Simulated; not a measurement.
# Al2O3: a test of stability by relaxation, part 3 of 4

Aim: for Al2O3, relax the cell and disturb the structure and relax it again.

DFT r2SCAN, scalar-relativistic, plane waves, PAW. The steps go on from the part before.

### Step 4. Zero of the scan

Input file input.yaml:

```yaml
crystal:
  lattice:
    - [4.3705679375, -2.8525629584, 0.0260971669]
    - [4.3705679375, 2.8525629584, 0.0260971669]
    - [-2.1300798181, 0.0, 4.6235718138]
  atoms:
    - { symbol: Al, position: [0.0743165435, 0.2560057646, 0.5796806222] }
    - { symbol: Al, position: [0.9256834565, 0.7439942354, 0.4203193778] }
    - { symbol: Al, position: [0.2560057646, 0.0743165435, 0.0796806222] }
    - { symbol: Al, position: [0.7439942354, 0.9256834565, 0.9203193778] }
    - { symbol: O, position: [0.1765713796, 0.3953041336, 0.349259217] }
    - { symbol: O, position: [0.0413372514, 0.9586627486, 0.25] }
    - { symbol: O, position: [0.6046958664, 0.8234286204, 0.150740783] }
    - { symbol: O, position: [0.8234286204, 0.6046958664, 0.650740783] }
    - { symbol: O, position: [0.9586627486, 0.0413372514, 0.75] }
    - { symbol: O, position: [0.3953041336, 0.1765713796, 0.849259217] }
basis:
  ecutwfc: 500
kpoints:
  mp_grid: { grid: [6, 6, 6] }
hamiltonian:
  xc: r2scan
scf:
  occupations: { method: gaussian, width: 0.05 }
output:
  forces: true
  stress: true
  eigenvalues: true
```

Run with:

```sh
$ dft run input.yaml --threads 2 --pin off --max-ram 5120MiB --backend cpu --events-out ev --progress --plain --runs-dir out
```

Output:

```text
Warning: RAYON_NUM_THREADS=2 ignored (pool sized by the plan → 2); use --threads N
Engine: dft, x86_64-unknown-linux-gnu
Pseudopotentials: kind: paw
Pseudopotential: Al, paw, valence charge 3, recommended cutoff 500 eV (meta_gga), Al.paw
Pseudopotential: O, paw, valence charge 6, recommended cutoff 500 eV (meta_gga), O.paw
Functional definition: r2SCAN
  parameter k0 = 0.174
  parameter k1 = 0.065
  parameter a1 = 4.9479
  exchange = r2scan_x(k0 = k0, k1 = k1, a1 = a1)
  correlation = r2scan_c
Crystal: 10 atoms, lattice volume = 115.604 Å³
Basis set: ecut = 500 eV, 2935 PW (Γ), exchange–correlation on 160×160×160 points (64 copies of the dense FFT grid, shifted against one another)
Bands: 34, of which v1, the nominal top of the filled ones, is band 24 counted from 1 (23 counted from 0)
Symmetry: 4 space group operations
Space group: C2/c (ITA 15), of the structure as read, at distance tolerance 4.9e-5 Å
k-points: 68 of 216
Non-local potential: Al, projectors of the file, l = 0: 2, l = 1: 2, l = 2: 1
Non-local potential: O, projectors of the file, l = 0: 2, l = 1: 2, l = 2: 1
PAW form: soft (Blöchl's): semilocal exchange-correlation on the pseudo side does not see the compensation charge
PAW frozen core: Al, regenerated for the run's functional (the file was generated under x = pbe(κ = 0.804, μ = 0.2195149727645171), c = pbe(β = 0.06672455060314922))
PAW frozen core: O, regenerated for the run's functional (the file was generated under x = pbe(κ = 0.804, μ = 0.2195149727645171), c = pbe(β = 0.06672455060314922))
PAW one-centre angular grid: Al, 302 points (default); XC on 160 Gauss nodes
PAW one-centre angular grid: O, 302 points (default); XC on 160 Gauss nodes
Initial density: superposition of atomic densities (neutral atoms: chi_scale 0, normalization atom), corrected by the library's trained network
Initial wavefunctions: pseudopotential atomic-orbital guess
Functional: x = r2scan, c = r2scan; τ floored in thin density (d = 2e-4 eV/Å³)
SCF iter   1: F=—  HF=-5588.800023 eV  |F-HF|=—  |Δ(HF+E_count)|=         —  Δρ=7.74e-3  dr2=7.02e-2  dr2_τ=6.51e-1  ethr=1.77e-3  ⟨swp⟩=6.9  Hψ=12148  notcnv=0  defer=37
preconditioner: auto → Resta (q_TF=auto, 2.357 Å⁻¹)  ε∞=2.9  [insulator: Δε(μ)=5.488 eV  Ē_g=17.388 eV  σ=0.050 eV  W_gap=1.00  n_scr=20 (ndim 8)  ℏωp=23.9 eV  f_vac=0.097  D(μ)=0.00/eV (n_scr^D=0)  ε∞_Penn≈2.9]
SCF iter   2: F=—  HF=-5589.225449 eV  |F-HF|=—  |Δ(HF+E_count)|=   4.25e-1  Δρ=4.84e-3  dr2=1.67e-2  dr2_τ=1.76e-3  ethr=1.46e-4  ⟨swp⟩=3.0  Hψ=5240  notcnv=0  defer=303
SCF iter   3: F=—  HF=-5589.225357 eV  |F-HF|=—  |Δ(HF+E_count)|=   9.23e-5  Δρ=9.62e-4  dr2=8.04e-4  dr2_τ=1.48e-4  ethr=3.48e-5  ⟨swp⟩=3.0  Hψ=3610  notcnv=0  defer=235
automatic band count: iteration 3 solves 33 bands in place of 34: the levels show a gap, and the empty bands left out lie too high to hold charge; the band table lists the bands solved (type scf.n_extra_bands for more)
SCF iter   4: F=—  HF=-5589.225348 eV  |F-HF|=—  |Δ(HF+E_count)|=   9.15e-6  Δρ=1.65e-4  dr2=2.30e-5  dr2_τ=2.90e-6  ethr=1.67e-6  ⟨swp⟩=2.0  Hψ=3586  notcnv=0  defer=235
SCF iter   5: F=—  HF=-5589.225358 eV  |F-HF|=—  |Δ(HF+E_count)|=   1.01e-5  Δρ=4.82e-5  dr2=2.53e-6  dr2_τ=2.75e-7  ethr=4.78e-8  ⟨swp⟩=2.0  Hψ=3134  notcnv=0  defer=235
SCF iter   6: F=—  HF=-5589.225358 eV  |F-HF|=—  |Δ(HF+E_count)|=   5.49e-9  Δρ=2.25e-5  dr2=4.57e-7  dr2_τ=6.40e-8  ethr=5.27e-9  ⟨swp⟩=2.1  Hψ=3456  notcnv=0  defer=235
SCF iter   7: F=-5589.225358 eV  HF=-5589.225358 eV  |F-HF|=2.77e-9  |Δ(HF+E_count)|=  9.35e-10  Δρ=6.15e-6  dr2=5.03e-8  dr2_τ=2.19e-9  ethr=2.08e-10  ⟨swp⟩=12.0  Hψ=11185  notcnv=0
SCF 1 converged in 7 iterations: F = -5589.225358 eV  dr2 = 5.03e-8
SCF converged after 7 iterations
Free energy (F): -5589.225358 eV
Harris-Foulkes:  -5589.225358 eV  (|F-HF|=2.77e-9)
Internal energy: -5589.225358 eV  (E = F + TS)
E sigma→0 (E₀):  -5589.225358 eV
Fermi energy:    6.115211 eV
--- Per-component energies (eV) ---
  E_band       = -150.189135
  E_kinetic    = 1185.271532
  E_local      = -2768.508425  (includes V_loc(G=0)·N_el)
  E_nonlocal   = 320.216458
  E_hartree    = 1040.394911
  E_xc         = -597.695149
  E_vxc        = -775.280927  (∫ρ·V_xc dr)
  E_paw        = -2857.061404  (= ΣΔE_a)
  E_vpaw       = -241.113922  (= ΣTr[D̂ρ^β])
  E_aug_tail   = 0.006368  (compensation charges beyond the density's cutoff)
  E_vtau       = 48.418651  (kinetic-family band-sum trace: ∫τ·v_τ [+ j·A + Jᵃ·Aᵃ] dr)
  E_ewald      = -1911.417571
  E_core_change = -0.432078  (= ΣΔE_core)
  E_smearing   = -0.000000  (= −TS)
  E_closure    = 0.000000  (closes the sum)
  Σ components = -5589.225358   (vs F -5589.225358, Δ=0.00e0)
--- Forces (eV/Å), atoms counted from 1 ---
  atom   1  Al     0.00197989     0.00146630     0.00135784
  atom   2  Al    -0.00197989    -0.00146630    -0.00135784
  atom   3  Al     0.00197989    -0.00146630     0.00135784
  atom   4  Al    -0.00197989     0.00146630    -0.00135784
  atom   5  O      0.00036430     0.00001824     0.00003924
  atom   6  O      0.00000000    -0.00002857     0.00000000
  atom   7  O     -0.00036430     0.00001824    -0.00003924
  atom   8  O     -0.00036430    -0.00001824    -0.00003924
  atom   9  O     -0.00000000     0.00002857    -0.00000000
  atom  10  O      0.00036430    -0.00001824     0.00003924
  max |Σ_I F_I| component: 0.00e0 eV/Å
--- Stress (GPa, compression-positive) ---
        0.005792       0.000000       0.004549
        0.000000       0.020757      -0.000000
        0.004583      -0.000000       0.018759
  P = ⅓ Tr σ = 0.0151 GPa (0.151 kbar)
--- Band table (eV; the first three rows and the last of 68) ---
  k-point 0: bands = ["-16.2583", "-14.7480", "-14.5196", "-14.3864", "-14.0455", "-13.6494", "-3.1290", "-2.8982", "-1.6815", "-1.2729", "-0.8040", "-0.4375", "0.4231", "0.5742", "0.6021", "1.4500", "1.7447", "1.9625", "2.3457", "2.4236", "2.7388", "2.7584", "3.2981", "3.3961", "8.8344", "12.6765", "13.5825", "13.9052", "13.9722", "14.2925", "14.4216", "14.9382", "16.0943"]
  k-point 1: bands = ["-16.1760", "-14.8852", "-14.5225", "-14.3909", "-14.0029", "-13.6634", "-2.9318", "-2.8799", "-1.7286", "-1.2552", "-0.6906", "-0.5127", "0.3073", "0.6728", "0.9687", "1.3887", "1.5089", "1.7723", "2.0967", "2.5227", "2.7336", "2.7545", "3.2376", "3.3342", "9.2531", "12.6499", "13.1848", "13.6707", "13.9659", "14.0491", "14.9272", "15.4697", "15.9283"]
  k-point 2: bands = ["-15.9419", "-15.2101", "-14.5143", "-14.4268", "-13.9031", "-13.7103", "-2.8199", "-2.6474", "-1.6044", "-1.0141", "-0.6412", "-0.3969", "-0.0283", "0.6464", "0.8910", "1.3456", "1.5688", "1.6117", "1.7605", "2.4263", "2.7350", "2.8200", "3.1517", "3.1671", "10.2250", "12.2062", "12.6892", "13.0634", "14.3066", "14.3878", "15.3754", "16.0508", "16.1896"]
  k-point 67: bands = ["-15.4010", "-15.4010", "-14.6389", "-14.6389", "-13.9084", "-13.9084", "-1.9311", "-1.9311", "-1.3698", "-1.3698", "-0.5855", "-0.5855", "0.5287", "0.5287", "1.0180", "1.0180", "1.4696", "1.4696", "1.5856", "1.5856", "2.5798", "2.5798", "2.7731", "2.7731", "11.9764", "11.9764", "13.2939", "13.2939", "14.6638", "14.6638", "15.2626", "15.2626", "15.9928"]
```

It took 5 s on 2 threads of AMD EPYC 9R45 (Zen 5), shared host; peak memory 0.85 GiB.

Reference values: F = -5589.2254 eV; pressure 0.02 GPa; largest force 0.003 eV/Å; gap on the mesh 5.44 eV.

### Step 5. Breaking the symmetry

Cell sheared at random, sigma 0.1, atoms nudged by 0.01 Å. Displacements in the unstrained cell, with the mean shift removed:

```csv
atom,ux (Å),uy (Å),uz (Å)
Al1,0.005,-0.019,0.014
Al2,-0.022,-0.001,-0.006
Al3,-0.005,0.013,-0.005
Al4,0.015,-0.002,-0.012
O5,-0.019,-0.005,-0.019
O6,0.009,-0.006,0.002
O7,0.002,0.006,-0.009
O8,0.010,-0.008,0.004
O9,0.001,0.012,0.020
O10,0.003,0.009,0.010
```

Strain (xx, yy, zz, yz, xz, xy; engineering shear): (-0.0187, 0.0453, -0.0266, 0.1303, 0.2117, -0.1784).

### Step 6. The disturbed cell, one point

Input file input.yaml:

```yaml
crystal:
  lattice:
    - [4.5458108765, -3.3698982148, 0.3022267291]
    - [4.0370513448, 2.5937997211, 0.6738487401]
    - [-1.6007492876, 0.4911231596, 4.275185384]
  atoms:
    - { symbol: Al, position: [0.0789019147, 0.2540506159, 0.5827090772] }
    - { symbol: Al, position: [0.9230018332, 0.7410989328, 0.4190619821] }
    - { symbol: Al, position: [0.2528864131, 0.0758048234, 0.0786093669] }
    - { symbol: Al, position: [0.7455626402, 0.9263923692, 0.9178024587] }
    - { symbol: O, position: [0.1742221308, 0.391318396, 0.3451704113] }
    - { symbol: O, position: [0.0435465986, 0.9587054158, 0.2504559929] }
    - { symbol: O, position: [0.6033617287, 0.8243022516, 0.148879689] }
    - { symbol: O, position: [0.8262186252, 0.6046580186, 0.6515043375] }
    - { symbol: O, position: [0.9577222682, 0.0445707726, 0.754381973] }
    - { symbol: O, position: [0.3945758473, 0.1790984043, 0.8514247113] }
basis:
  ecutwfc: 500
kpoints:
  mp_grid: { grid: [6, 6, 6] }
hamiltonian:
  xc: r2scan
scf:
  occupations: { method: gaussian, width: 0.05 }
output:
  forces: true
  stress: true
  eigenvalues: true
```

Run with:

```sh
$ dft run input.yaml --threads 2 --pin off --max-ram 5120MiB --backend cpu --events-out ev --progress --plain --runs-dir out
```

Output, cut to the lines that bear on the results:

```text
Warning: RAYON_NUM_THREADS=2 ignored (pool sized by the plan → 2); use --threads N
[...]
Pseudopotentials: kind: paw
Pseudopotential: Al, paw, valence charge 3, recommended cutoff 500 eV (meta_gga), Al.paw
Pseudopotential: O, paw, valence charge 6, recommended cutoff 500 eV (meta_gga), O.paw
Functional definition: r2SCAN
[...]
Crystal: 10 atoms, lattice volume = 112.555 Å³
[...]
  atom   5  O      2.53567277     1.14387867    -3.15368148
  atom   6  O     -1.02487443     0.20575815     0.96353596
  atom   7  O     -1.88611059    -2.70689374     2.88423658
  atom   8  O     -2.67505267    -0.82557417     3.64331628
[...]
--- Stress (GPa, compression-positive) ---
       20.784445      24.665724     -35.554342
       24.665789      -4.532328     -19.569589
      -35.554524     -19.569382      36.950128
  P = ⅓ Tr σ = 17.7341 GPa (177.341 kbar)
--- Band table (eV; the first three rows and the last of 112) ---
[...]
```

Wall time 14 s (2 threads of AMD EPYC 9R45 (Zen 5), shared host); peak memory 0.86 GiB.

(Continued in part 4 of 4.)
